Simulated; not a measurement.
# SiGePH (triplet): correlated methods under varied settings at a displaced geometry (v2)

What do other methods and options give for SiGePH (triplet) at this geometry, and how long do they take?

Program: an electronic-structure code, Gaussian basis. Level of theory: the settings change from run to run. These are calculated values, not measurements.

25 further runs of the same task are left out: 13 that didn't finish, 12 set aside as unsound or not needed.

**1. The geometry**

The geometry is a PBE0/def2-TZVP stationary point (not a proven minimum) with its atoms shifted at random (size 0.100 Å). No spin-orbit coupling is included. The filled d shell of Ge may be among the frozen orbitals whatever the setting's name suggests; the logs give the count.

4 atoms, charge 0, spin multiplicity 3.

Atoms are counted from 1 here; the program's logs count them from 0.

Bond lengths: Ge1–Si2 2.561 Å, Ge1–P3 2.227 Å, Si2–P3 2.200 Å, Si2–H4 1.598 Å. Angles: Si2–Ge1–P3 54.2°, Ge1–Si2–P3 55.1°, Ge1–Si2–H4 104.4°, P3–Si2–H4 113.6°, Ge1–P3–Si2 70.7°.

**2. HF/STO-3G**

The input, in.yaml:

```yaml
crystal:
  periodic: [false, false, false]
  atoms:
    - {symbol: Ge, position_ang: [0.065337, 0.206882, 0.939407]}
    - {symbol: Si, position_ang: [-0.214131, 0.790306, -1.538956]}
    - {symbol: P, position_ang: [0.002738, -1.249613, -0.744319]}
    - {symbol: H, position_ang: [1.173803, 1.469542, -1.946337]}
basis:
  gaussian: {orbitals: STO-3G}
magnetization: {spin_polarized: false, initial_magnetization: 2}
hamiltonian: {xc: hf}
scf: {lower_state_search: light}
output: {forces: true, orbitals: {seedname: orbitals}}
```

Command:

```sh
$ dft run in.yaml --threads 1 --pin off --events-out ev --progress --plain --max-ram 2393MiB
```

The log of the run:

```text
Functional definition: HF
  name "HF"
  cite "Fock, Z. Phys. 61, 126 (1930) doi:10.1007/BF01340294"
  parent pbe
  exchange = exact_x
  correlation = 0
379 factors; integrals over basis functions are off by at most 3.4e-5 eV
mean field evaluation 1: about -72781.6349 eV, gradient 9.0e0 eV
mean field evaluation 2: about -72781.6593 eV, gradient 9.0e0 eV
mean field evaluation 4: about -72782.1962 eV, gradient 1.9e0 eV
mean field evaluation 8: about -72782.2504 eV, gradient 1.1e-1 eV
mean field evaluation 16: about -72782.2512 eV, gradient 1.9e-2 eV
mean field evaluation 32: about -72782.2061 eV, gradient 1.1e0 eV
mean field evaluation 64: about -72779.6710 eV, gradient 9.4e0 eV
mean field evaluation 96: about -72781.9975 eV, gradient 1.3e0 eV
mean field evaluation 128: about -72781.6941 eV, gradient 2.0e-1 eV
mean field evaluation 160: about -72779.1262 eV, gradient 7.2e0 eV
mean field evaluation 192: about -72768.0340 eV, gradient 9.7e0 eV
mean field -72782.25895731 eV, -2674.6986830940 hartree, gradient 2.0e-6 eV, S^2 2.000000; 4 other end points of the search recorded, 0 dependent functions left out
the calculation of the forces begins
reference -72782.25895731 eV, -2674.6986830940 hartree; 32, 30 occupied and 5, 7 virtual orbitals, 379 factors
Total energy: -72782.25895731 eV, -2674.6986830940 hartree
Atom 0 at     0.065337     0.206882     0.939407 Å, force    -0.167303    -0.400948    -2.002125 eV/Å
Atom 1 at    -0.214131     0.790306    -1.538956 Å, force     2.182811     0.703700     0.617121 eV/Å
Atom 2 at     0.002738    -1.249613    -0.744319 Å, force     0.314777     1.362056     0.493524 eV/Å
Atom 3 at     1.173803     1.469542    -1.946337 Å, force    -2.330285    -1.664808     0.891480 eV/Å
Dipole moment:     0.021818    -0.072024     0.025054 e Å
```

Run time: 1.8 s. Hardware: 1 thread of Arm Neoverse V2, shared host.

**3. NEVPT2(4,8)/STO-3G**

in.yaml: that of step 2 with these lines changed.

```diff
@@ -10,4 +10,4 @@
 magnetization: {spin_polarized: false, initial_magnetization: 2}
-hamiltonian: {xc: hf}
-scf: {lower_state_search: light}
-output: {forces: true, orbitals: {seedname: orbitals}}
+correlation: {method: sc_nevpt2, electrons: valence, active_space: {window: {electrons: 4, orbitals: 8}}}
+accuracy: high
+output: {forces: true}
```

Launched as before.

The log of the run, cut to the lines that bear on the results:

```text
Functional definition: HF
  name "HF"
  cite "Fock, Z. Phys. 61, 126 (1930) doi:10.1007/BF01340294"
  parent pbe
[...]
610 factors; integrals over basis functions are off by at most 5.6e-9 eV
[...]
mean field -72782.25916972 eV, -2674.6986909002 hartree, gradient 2.6e-8 eV, S^2 2.000000; 9 other end points of the search recorded, 0 dependent functions left out
reference -72782.25916972 eV, -2674.6986909002 hartree; 32, 30 occupied and 5, 7 virtual orbitals, 610 factors
state -72783.54878343 eV, -2674.7460833299 hartree
state -72783.54878343 eV, -2674.7460833299 hartree; corrected -72785.57782348 eV, -2674.8206491764 hartree
[...]
WARN: the results are in doubt because close orbitals or states may skew the forces
Total energy: -72785.57782348 eV, -2674.8206491764 hartree
Atom 0 at     0.065337     0.206882     0.939407 Å, force    -0.233709    -1.043791    -2.449066 eV/Å
Atom 1 at    -0.214131     0.790306    -1.538956 Å, force     2.451563     0.860717     0.457761 eV/Å
Atom 2 at     0.002738    -1.249613    -0.744319 Å, force     0.058221     1.273026     1.438933 eV/Å
Atom 3 at     1.173803     1.469542    -1.946337 Å, force    -2.276076    -1.089952     0.552372 eV/Å
Dipole moment:    -0.113743    -0.018946    -0.222929 e Å
In doubt: close orbitals or states may skew the forces
```

Wall time 6.5 s (1 thread of Arm Neoverse V2, shared host).

From the report: 784 determinants; active occupations 1.84, 1.00, 0.97, 0.14, 0.04, 0.01, 0.00, 0.00. Mind the lines of doubt at the end of the log.

**4. BCCD(T) on ROHF/STO-3G**

in.yaml: that of step 3 with these lines changed.

```diff
@@ -10,4 +10,3 @@
 magnetization: {spin_polarized: false, initial_magnetization: 2}
-correlation: {method: sc_nevpt2, electrons: valence, active_space: {window: {electrons: 4, orbitals: 8}}}
-accuracy: high
-output: {forces: true}
+correlation: {method: bccd_t, electrons: outside_noble_gas, diis_vectors: 1}
+scf: {lower_state_search: full}
```

Same command.

The log of the run, cut to the lines that bear on the results:

```text
Functional definition: HF
  name "HF"
  cite "Fock, Z. Phys. 61, 126 (1930) doi:10.1007/BF01340294"
  parent pbe
[...]
379 factors; integrals over basis functions are off by at most 3.4e-5 eV
[...]
mean field -72782.25895731 eV, -2674.6986830941 hartree, gradient 1.4e-6 eV, S^2 2.000000; 21 other end points of the search recorded, 0 dependent functions left out
[...]
determinant -72782.25895731 eV, -2674.6986830941 hartree, with singles and doubles -72786.32281444 eV, -2674.8480270891 hartree
determinant -72782.25153198 eV, -2674.6984102181 hartree, with singles and doubles -72786.34455429 eV, -2674.8488260140 hartree
determinant -72782.25091232 eV, -2674.6983874461 hartree, with singles and doubles -72786.33962290 eV, -2674.8486447886 hartree
determinant -72781.69288880 eV, -2674.6778804600 hartree, with singles and doubles -72785.04063538 eV, -2674.8009078779 hartree
[...]
determinant -72782.25091232 eV, -2674.6983874461 hartree, with singles and doubles -72786.34441981 eV, -2674.8488210719 hartree
[...]
determinant -72781.78384869 eV, -2674.6812231743 hartree, with singles and doubles -72786.34741443 eV, -2674.8489311220 hartree
determinant -72781.78384869 eV, -2674.6812231743 hartree, with singles and doubles -72786.35043571 eV, -2674.8490421520 hartree
unrestricted determinant -72782.69818708 eV, -2674.7148244903 hartree, S^2 2.6393
24 core orbitals not correlated, not the lowest: weight in the atoms' cores, before any rotation towards them, 0.795 or more for the frozen orbitals, at most 0.205 for the correlated occupied ones
reference -72782.25153198 eV, -2674.6984102181 hartree; 8, 6 occupied and 5, 7 virtual orbitals, 379 factors
second order -3.35868631 eV of doubles, -0.09374413 eV of singles
cycle   1  -4.07498110 eV  change    2.0e-2 eV  update   4.4e-2
[...]
cycle  29  -4.07635872 eV  change   -8.0e-6 eV  update   1.3e-5
perturbative correction -0.20822776 eV, -0.0076522292 hartree
Total energy: -72786.53611846 eV, -2674.8558658671 hartree
```

Run time: 19 s. Hardware: 1 thread of Arm Neoverse V2, shared host.

From the report: correlation -4.2846 eV; largest double amplitude 0.17.

**5. NEVPT4(SD)(12,8)/STO-3G**

in.yaml: that of step 4 with these lines changed.

```diff
@@ -10,3 +10,2 @@
 magnetization: {spin_polarized: false, initial_magnetization: 2}
-correlation: {method: bccd_t, electrons: outside_noble_gas, diis_vectors: 1}
-scf: {lower_state_search: full}
+correlation: {method: fic_nevpt4_sd, electrons: valence, active_space: {window: {electrons: 12, orbitals: 8}, states: [{multiplicity: 3, weights: [0.5, 1, 0.5, 1]}], root: 0}}
```

The command is unchanged.

The log of the run, cut to the lines that bear on the results:

```text
Functional definition: HF
  name "HF"
  cite "Fock, Z. Phys. 61, 126 (1930) doi:10.1007/BF01340294"
  parent pbe
[...]
577 factors; integrals over basis functions are off by at most 3.5e-8 eV
[...]
mean field -72782.25916964 eV, -2674.6986908972 hartree, gradient 1.3e-6 eV, S^2 2.000000; 8 other end points of the search recorded, 0 dependent functions left out
reference -72782.25916964 eV, -2674.6986908972 hartree; 32, 30 occupied and 5, 7 virtual orbitals, 577 factors
state -72783.16970582 eV, -2674.7321524847 hartree
state -72782.06601937 eV, -2674.6915927558 hartree
state -72781.89532791 eV, -2674.6853199601 hartree
state -72781.49935498 eV, -2674.6707682235 hartree
state -72783.16970582 eV, -2674.7321524847 hartree; corrected -72786.42717915 eV, -2674.8518624215 hartree
state -72782.06601937 eV, -2674.6915927558 hartree; corrected -72785.01516625 eV, -2674.7999719046 hartree
state -72781.89532791 eV, -2674.6853199601 hartree; corrected -72784.95441869 eV, -2674.7977394729 hartree
state -72781.49935498 eV, -2674.6707682235 hartree; corrected -72784.55538994 eV, -2674.7830754369 hartree
Total energy: -72786.42717915 eV, -2674.8518624215 hartree
```

It took 8 s on 1 thread of Arm Neoverse V2, shared host; peak memory 0.27 GiB.

From the report: 784 determinants; active occupations (of the averaged states) 2.00, 1.99, 1.97, 1.66, 1.53, 1.43, 1.22, 0.20.

**6. BCCD on ROHF/6-31G**

The input, in.yaml:

```yaml
crystal:
  periodic: [false, false, false]
  atoms:
    - {symbol: Ge, position_ang: [0.065337, 0.206882, 0.939407]}
    - {symbol: Si, position_ang: [-0.214131, 0.790306, -1.538956]}
    - {symbol: P, position_ang: [0.002738, -1.249613, -0.744319]}
    - {symbol: H, position_ang: [1.173803, 1.469542, -1.946337]}
basis:
  gaussian: {orbitals: 6-31G}
magnetization: {spin_polarized: false, initial_magnetization: 2}
correlation: {method: bccd, electrons: outside_noble_gas}
accuracy: high
scf: {lower_state_search: light}
output: {forces: true}
```

Same command.

The log of the run, cut to the lines that bear on the results:

```text
Functional definition: HF
  name "HF"
  cite "Fock, Z. Phys. 61, 126 (1930) doi:10.1007/BF01340294"
  parent pbe
[...]
1080 factors; integrals over basis functions are off by at most 4.0e-9 eV
[...]
mean field -73609.56152329 eV, -2705.1014916281 hartree, gradient 5.5e-8 eV, S^2 2.000000; 8 other end points of the search recorded, 0 dependent functions left out
[...]
determinant -73609.56152329 eV, -2705.1014916281 hartree, with singles and doubles -73614.32880850 eV, -2705.2766861282 hartree
determinant -73607.69487920 eV, -2705.0328937231 hartree, with singles and doubles -73612.10792368 eV, -2705.1950701164 hartree
24 core orbitals not correlated: weight in the atoms' cores, before any rotation towards them, 0.999 or more for the frozen orbitals, at most 0.001 for the correlated occupied ones
reference -73609.56152329 eV, -2705.1014916281 hartree; 8, 6 occupied and 25, 27 virtual orbitals, 1080 factors
second order -4.08822051 eV of doubles, -0.06830871 eV of singles
cycle   1  -4.74761502 eV  change    2.0e-2 eV  update   3.1e-2
[...]
cycle  33  -4.74614165 eV  change  -4.0e-10 eV  update  9.0e-10
[...]
Total energy: -73614.30766494 eV, -2705.2759091166 hartree
Atom 0 at     0.065337     0.206882     0.939407 Å, force     0.043071     0.584002     1.753506 eV/Å
Atom 1 at    -0.214131     0.790306    -1.538956 Å, force     0.783287     1.974191    -1.460244 eV/Å
Atom 2 at     0.002738    -1.249613    -0.744319 Å, force    -0.016005    -2.428980    -0.291297 eV/Å
Atom 3 at     1.173803     1.469542    -1.946337 Å, force    -0.810353    -0.129213    -0.001965 eV/Å
Dipole moment:     0.034633     0.231493     0.100195 e Å
```

It took 32 s on 1 thread of Arm Neoverse V2, shared host; peak memory 0.26 GiB.

From the report: correlation -4.7461 eV; largest double amplitude 0.08.

**7. BCCD on ROHF/6-31G**

in.yaml: that of step 6 with these lines changed.

```diff
@@ -11,4 +11,3 @@
 correlation: {method: bccd, electrons: outside_noble_gas}
-accuracy: high
-scf: {lower_state_search: light}
+scf: {lower_state_search: full}
 output: {forces: true}
```

Same command.

The log of the run, cut to the lines that bear on the results:

```text
Functional definition: HF
  name "HF"
  cite "Fock, Z. Phys. 61, 126 (1930) doi:10.1007/BF01340294"
  parent pbe
[...]
562 factors; integrals over basis functions are off by at most 2.6e-4 eV
[...]
mean field -73609.56111595 eV, -2705.1014766587 hartree, gradient 1.6e-6 eV, S^2 2.000000; 13 other end points of the search recorded, 0 dependent functions left out
[...]
determinant -73609.56111595 eV, -2705.1014766587 hartree, with singles and doubles -73614.32837130 eV, -2705.2766700615 hartree
determinant -73608.50251236 eV, -2705.0625736944 hartree, with singles and doubles -73612.77483450 eV, -2705.2195786371 hartree
24 core orbitals not correlated: weight in the atoms' cores, before any rotation towards them, 0.999 or more for the frozen orbitals, at most 0.001 for the correlated occupied ones
reference -73609.56111595 eV, -2705.1014766587 hartree; 8, 6 occupied and 25, 27 virtual orbitals, 562 factors
second order -4.08811600 eV of doubles, -0.06830802 eV of singles
cycle   1  -4.74758708 eV  change    2.0e-2 eV  update   3.1e-2
[...]
cycle  18  -4.74611256 eV  change    7.9e-9 eV  update   4.2e-7
[...]
Total energy: -73614.30722851 eV, -2705.2758930783 hartree
Atom 0 at     0.065337     0.206882     0.939407 Å, force     0.043073     0.584109     1.753661 eV/Å
Atom 1 at    -0.214131     0.790306    -1.538956 Å, force     0.783256     1.974211    -1.460259 eV/Å
Atom 2 at     0.002738    -1.249613    -0.744319 Å, force    -0.016010    -2.429131    -0.291415 eV/Å
Atom 3 at     1.173803     1.469542    -1.946337 Å, force    -0.810319    -0.129189    -0.001986 eV/Å
Dipole moment:     0.034629     0.231496     0.100195 e Å
```

Wall time 15 s (1 thread of Arm Neoverse V2, shared host).

From the report: correlation -4.7461 eV; largest double amplitude 0.08.

**8. CASSCF(14,9)/STO-3G**

in.yaml: that of step 7 with these lines changed.

```diff
@@ -8,6 +8,4 @@
 basis:
-  gaussian: {orbitals: 6-31G}
+  gaussian: {orbitals: STO-3G, fitting: {mean_field: def2-universal-jkfit}}
 magnetization: {spin_polarized: false, initial_magnetization: 2}
-correlation: {method: bccd, electrons: outside_noble_gas}
-scf: {lower_state_search: full}
-output: {forces: true}
+correlation: {active_space: {window: {electrons: 14, orbitals: 9}, states: [{multiplicity: 3, weights: [0.5, 0.5]}]}}
```

Launched as before.

The log of the run:

```text
Functional definition: HF
  name "HF"
  cite "Fock, Z. Phys. 61, 126 (1930) doi:10.1007/BF01340294"
  parent pbe
  exchange = exact_x
  correlation = 0
540 factors; integrals over basis functions are off by at most 1.6e-2 eV
mean field evaluation 1: about -72781.6847 eV, gradient 9.0e0 eV
mean field evaluation 2: about -72781.9386 eV, gradient 6.7e0 eV
mean field evaluation 4: about -72782.2561 eV, gradient 6.3e-1 eV
mean field evaluation 8: about -72782.2773 eV, gradient 6.7e-2 eV
mean field evaluation 16: about -72782.2816 eV, gradient 2.2e-1 eV
mean field evaluation 32: about -72781.6475 eV, gradient 3.9e0 eV
mean field evaluation 64: about -72781.7351 eV, gradient 6.6e0 eV
mean field -72782.28481741 eV, -2674.6996334352 hartree, gradient 2.1e-6 eV, S^2 2.000000; 9 other end points of the search recorded, 0 dependent functions left out
reference -72782.28481741 eV, -2674.6996334352 hartree; 32, 30 occupied and 5, 7 virtual orbitals, 540 factors
state -72783.34781832 eV, -2674.7386979982 hartree
state -72782.14877583 eV, -2674.6946339993 hartree
Total energy: -72782.74829707 eV, -2674.7166659987 hartree
```

Wall time 11 s (1 thread of Arm Neoverse V2, shared host).

From the report: 1,296 determinants; active occupations (of the averaged states) 2.00, 2.00, 1.99, 1.99, 1.97, 1.51, 1.42, 1.00, 0.13.

**9. CCSD on ROHF/cc-pVDZ**

The input, in.yaml:

```yaml
crystal:
  periodic: [false, false, false]
  atoms:
    - {symbol: Ge, position_ang: [0.065337, 0.206882, 0.939407]}
    - {symbol: Si, position_ang: [-0.214131, 0.790306, -1.538956]}
    - {symbol: P, position_ang: [0.002738, -1.249613, -0.744319]}
    - {symbol: H, position_ang: [1.173803, 1.469542, -1.946337]}
basis:
  gaussian: {orbitals: cc-pVDZ, point_charges: [{charge: 1.00, position_ang: [4.081, -0.111, 0.452]}]}
magnetization: {spin_polarized: false, initial_magnetization: 2}
correlation: {method: ccsd, electrons: valence}
accuracy: high
```

Launched as before.

The log of the run, cut to the lines that bear on the results:

```text
Functional definition: HF
  name "HF"
  cite "Fock, Z. Phys. 61, 126 (1930) doi:10.1007/BF01340294"
  parent pbe
[...]
1446 factors; integrals over basis functions are off by at most 4.4e-9 eV
[...]
mean field -73621.11733659 eV, -2705.5261599340 hartree, gradient 5.5e-8 eV, S^2 2.000000; 5 other end points of the search recorded, 0 dependent functions left out
[...]
determinant -73621.11733659 eV, -2705.5261599340 hartree, with singles and doubles -73629.82574144 eV, -2705.8461879094 hartree
determinant -73619.80126017 eV, -2705.4777950176 hartree, with singles and doubles -73628.14537181 eV, -2705.7844354646 hartree
19 core orbitals not correlated: weight in the atoms' cores, before any rotation towards them, 1.000 or more for the frozen orbitals, at most 0.000 for the correlated occupied ones
reference -73621.11733659 eV, -2705.5261599340 hartree; 13, 11 occupied and 36, 38 virtual orbitals, 1446 factors
second order -7.81445142 eV of doubles, -0.08600634 eV of singles
cycle   1  -8.70826274 eV  change    1.4e-4 eV  update   3.4e-3
[...]
cycle  25  -8.71023158 eV  change  -8.3e-10 eV  update   1.8e-9
Total energy: -73629.82756817 eV, -2705.8462550407 hartree
```

Wall time 28 s (1 thread of Arm Neoverse V2, shared host); peak memory 0.34 GiB.

From the report: correlation -8.7102 eV; T1 0.027; largest double amplitude 0.08.

**10. CCSD(T) on UHF/6-31G**

The input, in.yaml:

```yaml
crystal:
  periodic: [false, false, false]
  atoms:
    - {symbol: Ge, position_ang: [0.065337, 0.206882, 0.939407]}
    - {symbol: Si, position_ang: [-0.214131, 0.790306, -1.538956]}
    - {symbol: P, position_ang: [0.002738, -1.249613, -0.744319]}
    - {symbol: H, position_ang: [1.173803, 1.469542, -1.946337]}
basis:
  gaussian: {orbitals: 6-31G}
magnetization: {spin_polarized: true, initial_magnetization: 2}
hamiltonian: {pseudopotentials: {relativity: scalar}}
correlation: {method: ccsd_t, electrons: valence}
```

The command is unchanged.

The log of the run, cut to the lines that bear on the results:

```text
Functional definition: HF
  name "HF"
  cite "Fock, Z. Phys. 61, 126 (1930) doi:10.1007/BF01340294"
  parent pbe
[...]
571 factors; integrals over basis functions are off by at most 2.0e-4 eV
[...]
mean field -74117.29772492 eV, -2723.7604528821 hartree, gradient 3.0e-6 eV, S^2 2.075470; 12 other end points of the search recorded, 0 dependent functions left out
determinant -74117.29772492 eV, -2723.7604528821 hartree, with singles and doubles -74125.85698336 eV, -2724.0749998281 hartree
determinant -74116.24279605 eV, -2723.7216849609 hartree, with singles and doubles -74124.38450256 eV, -2724.0208871569 hartree
determinant -74115.89352601 eV, -2723.7088495238 hartree, with singles and doubles -74124.42911788 eV, -2724.0225267393 hartree
determinant -74115.38147803 eV, -2723.6900321078 hartree, with singles and doubles -74123.64931971 eV, -2723.9938696852 hartree
determinant -74115.15861610 eV, -2723.6818420827 hartree, with singles and doubles -74122.90257717 eV, -2723.9664274029 hartree
19 core orbitals not correlated: weight in the atoms' cores, before any rotation towards them, 1.000 or more for the frozen orbitals, at most 0.000 for the correlated occupied ones
reference -74117.29772492 eV, -2723.7604528821 hartree; 13, 11 occupied and 25, 27 virtual orbitals, 571 factors
second order -8.19428939 eV of doubles, -0.00000000 eV of singles
cycle   1  -8.55524600 eV  change    4.0e-3 eV  update   3.9e-3
[...]
cycle   9  -8.55831531 eV  change    2.0e-5 eV  update   2.4e-5
perturbative correction -0.25864888 eV, -0.0095051711 hartree
Total energy: -74126.11468911 eV, -2724.0844703398 hartree
Relativity: scalar
```

Wall time 15 s (1 thread of Arm Neoverse V2, shared host).

From the report: ⟨S²⟩ of the determinant 2.075 (pure triplet: 2.00); correlation -8.8170 eV; T1 0.034; largest double amplitude 0.07.

**11. All runs side by side**

 † marks a result that the program doubts.

| level | correlated | functions | energy (eV) | time |
| --- | --- | --- | --- | --- |
| HF/STO-3G |  | 37 | -72782.2590 | 1.8 s |
| NEVPT2(4,8)/STO-3G † | valence | 37 | -72785.5778 | 6.5 s |
| BCCD(T) on ROHF/STO-3G | outside noble gas | 37 | -72786.5361 | 19 s |
| NEVPT4(SD)(12,8)/STO-3G (lowest root of an average) | valence | 37 | -72786.4272 | 8 s |
| BCCD on ROHF/6-31G | outside noble gas | 57 | -73614.3077 | 32 s |
| BCCD on ROHF/6-31G | outside noble gas | 57 | -73614.3072 | 15 s |
| CASSCF(14,9)/STO-3G (mean of several states) |  | 37 | -72782.7483 | 11 s |
| CCSD on ROHF/cc-pVDZ (beside a point charge) | valence | 68 | -73629.8276 | 28 s |
| CCSD(T) on UHF/6-31G (relativity set) | valence | 57 | -74126.1147 | 15 s |

**12. Outcome**

```
quantity                     value
    runs                         9
quickest          HF/STO-3G, 1.8 s
 slowest  BCCD on ROHF/6-31G, 32 s
```

What this shows: Total energies in different bases, with other cores or another treatment of relativity can't be set against each other. BCCD on ROHF/6-31G took 18 times as long as HF/STO-3G; the jobs differ in more than the method.
